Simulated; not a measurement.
# Ta2CoO6 (P4_2/mnm): further runs on one cell, part 2 of 2

Aim: for Ta2CoO6 (P4_2/mnm) in the cell below, make these runs: band edges over the zone; levels beside the band edges.

DFT PBE, scalar-relativistic, plane waves, PAW.

**3. Levels beside the edges**

Input file input.yaml:

```yaml
crystal:
  lattice:
    - [4.8027320916, 0.0, 0.0]
    - [0.0, 4.8027320916, 0.0]
    - [0.0, 0.0, 9.1224930784]
  atoms:
    - { symbol: Ta, position: [0.0, 0.0, 0.3298545883] }
    - { symbol: Ta, position: [0.5, 0.5, 0.8298545883] }
    - { symbol: Ta, position: [0.5, 0.5, 0.1701454117] }
    - { symbol: Ta, position: [0.0, 0.0, 0.6701454117] }
    - { symbol: Co, position: [0.0, 0.0, 0.0], spin: 2.75 }
    - { symbol: Co, position: [0.5, 0.5, 0.5], spin: 2.75 }
    - { symbol: O, position: [0.3106548528, 0.3106548528, 0.0] }
    - { symbol: O, position: [0.1893451472, 0.8106548528, 0.5] }
    - { symbol: O, position: [0.6893451472, 0.6893451472, 0.0] }
    - { symbol: O, position: [0.8106548528, 0.1893451472, 0.5] }
    - { symbol: O, position: [0.2947803494, 0.2947803494, 0.3245679052] }
    - { symbol: O, position: [0.2052196506, 0.7947803494, 0.8245679052] }
    - { symbol: O, position: [0.7052196506, 0.7052196506, 0.3245679052] }
    - { symbol: O, position: [0.7947803494, 0.2052196506, 0.8245679052] }
    - { symbol: O, position: [0.7947803494, 0.2052196506, 0.1754320948] }
    - { symbol: O, position: [0.7052196506, 0.7052196506, 0.6754320948] }
    - { symbol: O, position: [0.2052196506, 0.7947803494, 0.1754320948] }
    - { symbol: O, position: [0.2947803494, 0.2947803494, 0.6754320948] }
basis:
  ecutwfc: 420
  ecutrho_ratio: 4
kpoints:
  mp_grid: { grid: [6, 6, 4] }
hamiltonian:
  xc: pbe
scf:
  occupations: { method: gaussian, width: 0.05 }
  lower_state_search: "off"
output:
  forces: true
  stress: true
  eigenvalues: true
  populations: true
  eigenstates:
    kpoints:
      - [0.229167, 0.229167, -0.5]
      - [0.244454571, 0.229167, -0.5]
      - [0.213879429, 0.229167, -0.5]
      - [0.229167, 0.244454571, -0.5]
      - [0.229167, 0.213879429, -0.5]
      - [0.229167, 0.229167, -0.470962203]
      - [0.229167, 0.229167, -0.529037797]
      - [0.239976945, 0.239976945, -0.5]
      - [0.218357055, 0.218357055, -0.5]
      - [0.239976945, 0.229167, -0.479467177]
      - [0.218357055, 0.229167, -0.520532823]
      - [0.229167, 0.239976945, -0.479467177]
      - [0.229167, 0.218357055, -0.520532823]
      - [0.237993283, 0.237993283, -0.48323502]
      - [0.220340717, 0.220340717, -0.51676498]
      - [0.0, 0.34375, 0.0]
      - [0.015287571, 0.34375, 0.0]
      - [-0.015287571, 0.34375, 0.0]
      - [0.0, 0.359037571, 0.0]
      - [0.0, 0.328462429, 0.0]
      - [0.0, 0.34375, 0.029037797]
      - [0.0, 0.34375, -0.029037797]
      - [0.010809945, 0.354559945, 0.0]
      - [-0.010809945, 0.332940055, 0.0]
      - [0.010809945, 0.34375, 0.020532823]
      - [-0.010809945, 0.34375, -0.020532823]
      - [0.0, 0.354559945, 0.020532823]
      - [0.0, 0.332940055, -0.020532823]
      - [0.008826283, 0.352576283, 0.01676498]
      - [-0.008826283, 0.334923717, -0.01676498]
    e_range: [-2.012423, 2.012423]
magnetization:
  spin_polarized: true
checkpoint:
  read: start.run
  write: ck
  compress: false
  write_wavefunctions: false
  write_every: 100000
```

start.run is the folder with the converged state of an earlier run on this cell.

Launch:

```console
$ dft run input.yaml --threads 4 --pin off --max-ram 10240MiB --backend cpu --events-out ev --progress --plain --runs-dir out
```

What it wrote:

```text
Warning: RAYON_NUM_THREADS=4 ignored (pool sized by the plan → 4); use --threads N
Engine: dft, x86_64-unknown-linux-gnu
Pseudopotentials: kind: paw
Pseudopotential: Ta, paw, valence charge 13, recommended cutoff 420 eV (normal), Ta.paw
Pseudopotential: Co, paw, valence charge 17, recommended cutoff 420 eV (normal), Co.paw
Pseudopotential: O, paw, valence charge 6, recommended cutoff 420 eV (normal), O.paw
Functional definition: PBE
  parameter kappa = 0.804
  parameter beta = 0.06672455060314922
  exchange = pbe_x(kappa = kappa, mu = beta*pi^2/3)
  correlation = pbe_c(beta = beta)
Crystal: 18 atoms, lattice volume = 210.422 Å³
Basis set: ecut = 420 eV, 4091 PW (Γ), exchange–correlation on 72×72×128 points (8 copies of the dense FFT grid, shifted against one another)
Bands: 100, of which v1, the nominal top of the filled ones, is band 79 counted from 1 (78 counted from 0)
Symmetry: 16 space group operations
Space group: P42/mnm (ITA 136), of the structure as read, at distance tolerance 5.9e-5 Å
Magnetic group: BNS 136.495 (UNI 1155), of the structure as read, at distance tolerance 5.9e-5 Å
k-points: 30 of 144
Non-local potential: Ta, projectors of the file, l = 0: 3, l = 1: 2, l = 2: 2, l = 3: 1
Non-local potential: Co, projectors of the file, l = 0: 3, l = 1: 2, l = 2: 3, l = 3: 1
Non-local potential: O, projectors of the file, l = 0: 2, l = 1: 2, l = 2: 1
PAW form: soft (Blöchl's): semilocal exchange-correlation on the pseudo side does not see the compensation charge
PAW one-centre angular grid: Ta, 590 points (default); XC on 64 Gauss nodes
PAW one-centre angular grid: Co, 590 points (default); XC on 64 Gauss nodes
PAW one-centre angular grid: O, 110 points (default); XC on 64 Gauss nodes
Initial density: read from a saved state, or passed on in memory by an earlier SCF of this step, an earlier step, the calling program or the single point that the run made first
Starting moments: Σ|m| = 5.5 μB on 2 of 18 sites; this step starts from the density that it was given
Initial wavefunctions: pseudopotential atomic-orbital guess
Functional: x = pbe(κ = 0.804, μ = 0.2195149727645171), c = pbe(β = 0.06672455060314922)
iter 1 solved again at ethr=3.58e-8 eV; its pass at ethr=3.10e-3 eV (dr2=5.65e-5 eV) is discarded
SCF iter   1: F=—  HF=-56803.420333 eV  |F-HF|=—  |Δ(HF+E_count)|=         —  Δρ=2.31e-7 (↑2.31e-7 ↓2.01e-7)  dr2=2.44e-10  dr2_m=7.52e-12  M=6.000 μB ∫|m|=6.101 μB  β_m=0.30  ethr=3.58e-8  ⟨swp⟩=4.1  Hψ=41133  notcnv=0
eigensolver tolerance schedule: the retry pair's looser diagonalisation over-reported the residual by 231808.23 of it (diagonalisation noise at an unbounded share of the residual, at the tolerance the schedule requests for it); recorded, not acted on — ethr = c·dr2/N_el stays at c = 1.0e-1
preconditioner: auto → Resta (q_TF=auto, 2.601 Å⁻¹)  ε∞=7.1  [insulator: Δε(μ)=0.516 eV  Ē_g=10.911 eV  σ=0.050 eV  W_gap=1.00  n_scr=54 (ndim 8)  ℏωp=26.8 eV  f_vac=0.048  D(μ)=0.00/eV (n_scr^D=0)  ε∞_Penn≈7.1]
spin=Collinear: Resta preconditioning applied to the charge; magnetization (m = ρ↑ − ρ↓) channel mixes plain (no charge-response kernel on spin).
SCF iter   2: F=-56803.420332 eV  HF=-56803.420332 eV  |F-HF|=2.11e-10  |Δ(HF+E_count)|=   9.69e-7  Δρ=2.58e-7 (↑1.62e-7 ↓2.58e-7)  dr2=2.20e-10  dr2_m=7.03e-12  M=6.000 μB ∫|m|=6.101 μB  ethr=1.00e-12  ⟨swp⟩=7.8  Hψ=20928  notcnv=0
SCF 1 converged in 2 iterations: F = -56803.420332 eV  dr2 = 2.20e-10
NSCF: frozen V_eff on 30 k-points
SCF converged after 2 iterations
Magnetization: 6.0000 μB (82.0000 up, 76.0000 down)
Absolute magnetization: 6.0988 μB (∫|ρ↑−ρ↓|, with the PAW one-centre terms)
Spin contamination: 0.0254 ħ² per cell (⟨S²⟩ above its minimum at these occupations)
Per-site moments (μB) at R_I (Å): [(0.010542102996831747, 0.8174747438498656), (0.010542102996831747, 0.817474743849866), (0.010542102996831977, 0.8174747438498657), (0.010542102996831284, 0.817474743849866), (2.4964652790758444, 0.8703730881150901), (2.496465279075843, 0.8703730881150901), (0.045159327162067366, 0.8314809964315212), (0.04515932716206691, 0.8314809964315212), (0.0451593271620674, 0.8314809964315212), (0.04515932716206713, 0.8314809964315212), (0.05171014350978925, 0.8174747438498657), (0.05171014350978934, 0.817474743849866), (0.0517101435097894, 0.8174747438498657), (0.051710143509789426, 0.817474743849866), (0.05171014350978917, 0.8174747438498656), (0.05171014350978936, 0.817474743849866), (0.05171014350978933, 0.8174747438498656), (0.051710143509789426, 0.8174747438498661)]
Free energy (F): -56803.420332 eV
Harris-Foulkes:  -56803.420332 eV  (|F-HF|=2.11e-10)
Internal energy: -56803.420332 eV  (E = F + TS)
E sigma→0 (E₀):  -56803.420332 eV
Fermi energy:    10.956788 eV
--- Per-component energies (eV) ---
  E_band       = -1563.416786
  E_kinetic    = 4431.868385
  E_local      = -14896.924306  (includes V_loc(G=0)·N_el)
  E_nonlocal   = 1561.062599
  E_hartree    = 5770.079987
  E_xc         = -2062.842586
  E_vxc        = -2336.731027  (∫ρ·V_xc dr)
  E_paw        = -38519.853063  (= ΣΔE_a)
  E_vpaw       = -1862.882951  (= ΣTr[D̂ρ^β])
  E_aug_tail   = 0.029532  (compensation charges beyond the density's cutoff)
  E_ewald      = -13086.840881
  E_smearing   = -0.000000  (= −TS)
  E_closure    = 0.000000  (closes the sum)
  Σ components = -56803.420332   (vs F -56803.420332, Δ=0.00e0)
--- Forces (eV/Å), atoms counted from 1 ---
  atom   1  Ta    -0.00000000     0.00000000    -0.00109100
  atom   2  Ta    -0.00000000    -0.00000000    -0.00109100
  atom   3  Ta    -0.00000000    -0.00000000     0.00109100
  atom   4  Ta    -0.00000000     0.00000000     0.00109100
  atom   5  Co     0.00000000    -0.00000000     0.00000000
  atom   6  Co     0.00000000     0.00000000     0.00000000
  atom   7  O      0.00100635     0.00100635     0.00000000
  atom   8  O     -0.00100635     0.00100635     0.00000000
  atom   9  O     -0.00100635    -0.00100635     0.00000000
  atom  10  O      0.00100635    -0.00100635     0.00000000
  atom  11  O     -0.00027996    -0.00027996     0.00108339
  atom  12  O      0.00027996    -0.00027996     0.00108339
  atom  13  O      0.00027996     0.00027996     0.00108339
  atom  14  O     -0.00027996     0.00027996     0.00108339
  atom  15  O     -0.00027996     0.00027996    -0.00108339
  atom  16  O      0.00027996     0.00027996    -0.00108339
  atom  17  O      0.00027996    -0.00027996    -0.00108339
  atom  18  O     -0.00027996    -0.00027996    -0.00108339
  max |Σ_I F_I| component: 6.07e-18 eV/Å
--- Stress (GPa, compression-positive) ---
        0.013579       0.000000       0.000000
        0.000000       0.013579       0.000000
        0.000000       0.000000      -0.011804
  P = ⅓ Tr σ = 0.0051 GPa (0.051 kbar)
--- Band table (eV; the first three rows and the last of 60) ---
  k-point 0 ↑: bands = ["-85.9054", "-85.9053", "-58.3259", "-58.3221", "-58.3156", "-58.3118", "-49.4862", "-49.4862", "-49.3357", "-49.3357", "-48.6973", "-48.6973", "-25.1120", "-25.0906", "-24.9135", "-24.9135", "-24.8763", "-24.8763", "-24.8368", "-24.8122", "-24.8013", "-24.8013", "-24.7598", "-24.7598", "-8.8462", "-8.1854", "-7.8817", "-7.6249", "-7.6249", "-7.6160", "-7.5967", "-7.1782", "-7.1782", "-7.1051", "-6.8943", "-6.8943", "3.0436", "3.6840", "3.9899", "4.1841", "4.3819", "4.8297", "4.9407", "4.9932", "4.9932", "5.0642", "5.0642", "5.0706", "5.1515", "5.4321", "5.5904", "5.5904", "5.8394", "5.9505", "5.9909", "6.6406", "6.6406", "6.9487", "6.9487", "7.1441", "7.1441", "7.4237", "7.5253", "7.7412", "7.7412", "7.7806", "7.7806", "8.1849", "8.3849", "8.5073", "8.6114", "8.6407", "8.6407", "8.8176", "8.8476", "8.9872", "9.2809", "9.2809", "9.3042", "9.4511", "10.0733", "10.0733", "12.3569", "12.8267", "13.2299", "13.2822", "13.6000", "13.7852", "13.8741", "13.8741", "14.0373", "14.0373", "14.9650", "15.1649", "15.3855", "16.7831", "17.4606", "17.5717", "18.2557", "18.4509"]
  k-point 1 ↑: bands = ["-85.9054", "-85.9053", "-58.3255", "-58.3229", "-58.3148", "-58.3122", "-49.4862", "-49.4862", "-49.3357", "-49.3357", "-48.6973", "-48.6973", "-25.1088", "-25.0937", "-24.9103", "-24.9103", "-24.8821", "-24.8821", "-24.8333", "-24.8158", "-24.7959", "-24.7959", "-24.7626", "-24.7626", "-8.7813", "-8.3520", "-7.8170", "-7.6495", "-7.6216", "-7.6216", "-7.4800", "-7.1890", "-7.1890", "-7.1500", "-6.8866", "-6.8866", "3.1480", "3.6949", "3.9212", "3.9398", "4.4512", "4.7756", "4.9033", "4.9033", "4.9468", "4.9684", "5.0845", "5.2266", "5.2266", "5.5172", "5.5491", "5.5491", "5.7992", "6.2819", "6.3822", "6.3822", "6.4660", "6.9990", "6.9990", "7.2189", "7.3065", "7.5362", "7.5362", "7.5695", "7.5695", "7.8610", "7.8610", "8.0383", "8.2003", "8.3419", "8.4560", "8.4560", "8.8334", "8.8613", "8.8643", "9.1420", "9.2564", "9.3838", "9.3838", "9.4214", "10.0280", "10.0280", "12.4799", "12.9217", "13.1261", "13.2016", "13.6097", "13.7484", "13.8409", "13.8409", "14.0752", "14.0752", "15.0519", "15.3412", "15.4298", "16.7282", "17.0115", "17.4007", "18.4662", "18.4662"]
  k-point 2 ↑: bands = ["-85.9054", "-85.9054", "-58.3244", "-58.3244", "-58.3133", "-58.3133", "-49.4862", "-49.4862", "-49.3357", "-49.3357", "-48.6973", "-48.6973", "-25.1012", "-25.1012", "-24.9053", "-24.9053", "-24.8893", "-24.8893", "-24.8246", "-24.8246", "-24.7898", "-24.7898", "-24.7664", "-24.7664", "-8.6006", "-8.6006", "-7.7290", "-7.7290", "-7.6181", "-7.6181", "-7.2847", "-7.2847", "-7.1994", "-7.1994", "-6.8794", "-6.8794", "3.4369", "3.4369", "3.8474", "3.8474", "4.6518", "4.6518", "4.7823", "4.7823", "4.8675", "4.8675", "5.3326", "5.3326", "5.3428", "5.3428", "5.5319", "5.5319", "6.1554", "6.1554", "6.4081", "6.4081", "6.8120", "6.8120", "7.2341", "7.2341", "7.3300", "7.3300", "7.4059", "7.4059", "7.8877", "7.8877", "7.9756", "7.9756", "8.1138", "8.1138", "8.2470", "8.2470", "8.8591", "8.8591", "9.1099", "9.1099", "9.3201", "9.3201", "9.4804", "9.4804", "9.9719", "9.9719", "12.7883", "12.7883", "13.0975", "13.0975", "13.6626", "13.6626", "13.8169", "13.8169", "14.1040", "14.1040", "15.2159", "15.2159", "16.0784", "16.0784", "17.0733", "17.0733", "18.4840", "18.4840"]
  k-point 29 ↓: bands = ["-82.7472", "-82.7472", "-58.3137", "-58.3137", "-58.3034", "-58.3034", "-46.1710", "-46.1710", "-46.1701", "-46.1701", "-45.9191", "-45.9191", "-25.0759", "-25.0759", "-24.9040", "-24.9040", "-24.8840", "-24.8840", "-24.8022", "-24.8022", "-24.7725", "-24.7725", "-24.7533", "-24.7533", "-8.1396", "-8.1396", "-7.8694", "-7.8694", "-7.5993", "-7.5993", "-7.1918", "-7.1918", "-7.1335", "-7.1335", "-6.8722", "-6.8722", "3.5599", "3.5599", "4.0610", "4.0610", "4.5935", "4.5935", "4.6284", "4.6284", "4.9909", "4.9909", "5.2654", "5.2654", "5.9183", "5.9183", "6.5273", "6.5273", "6.7690", "6.7690", "6.9345", "6.9345", "7.3429", "7.3429", "7.3490", "7.3490", "7.5014", "7.5014", "7.6692", "7.6692", "7.8097", "7.8097", "8.0003", "8.0003", "8.3120", "8.3120", "8.6505", "8.6505", "10.3455", "10.3455", "10.5818", "10.5818", "11.4404", "11.4404", "11.9758", "11.9758", "12.3629", "12.3629", "13.5431", "13.5431", "13.6184", "13.6184", "13.6922", "13.6922", "14.0384", "14.0384", "14.0740", "14.0740", "14.4235", "14.4235", "17.0682", "17.0682", "18.0580", "18.0580", "18.1337", "18.1337"]
--- Löwdin populations: 18 sites ---
  site symbol       q [e]    m [muB]
     0     Ta     11.2739     0.0238
     1     Ta     11.2739     0.0238
     2     Ta     11.2739     0.0238
     3     Ta     11.2739     0.0238
     4     Co     15.7512     2.5722
     5     Co     15.7512     2.5722
     6      O      6.7289     0.0565
     7      O      6.7289     0.0565
     8      O      6.7289     0.0565
     9      O      6.7289     0.0565
    10      O      6.7224     0.0656
    11      O      6.7224     0.0656
    12      O      6.7224     0.0656
    13      O      6.7224     0.0656
    14      O      6.7224     0.0656
    15      O      6.7224     0.0656
    16      O      6.7224     0.0656
    17      O      6.7224     0.0656
  spilling = 0.004475 (of n_electrons = 158.000000)
```

Wall time 22 s (4 threads of Intel Xeon Platinum 8488C (Sapphire Rapids), shared host); peak memory 1.5 GiB.

In short: volume 11.690 Å³/atom, pressure 0.01 GPa, mesh gap 0.52 eV, moments in the atoms' spheres Co 2.50; O 0.05 μB.

**4. Results**

What follows sums up all 2 parts.

| quantity | value |
| --- | --- |
| electron masses along seven directions | 2.10 to 9.30 mₑ |
| hole masses along seven directions | 2.59 to 5.59 mₑ |

Spin–orbit coupling is left out, though the cell holds Ta; in elements this heavy it can shift levels and gaps by tenths of an eV.
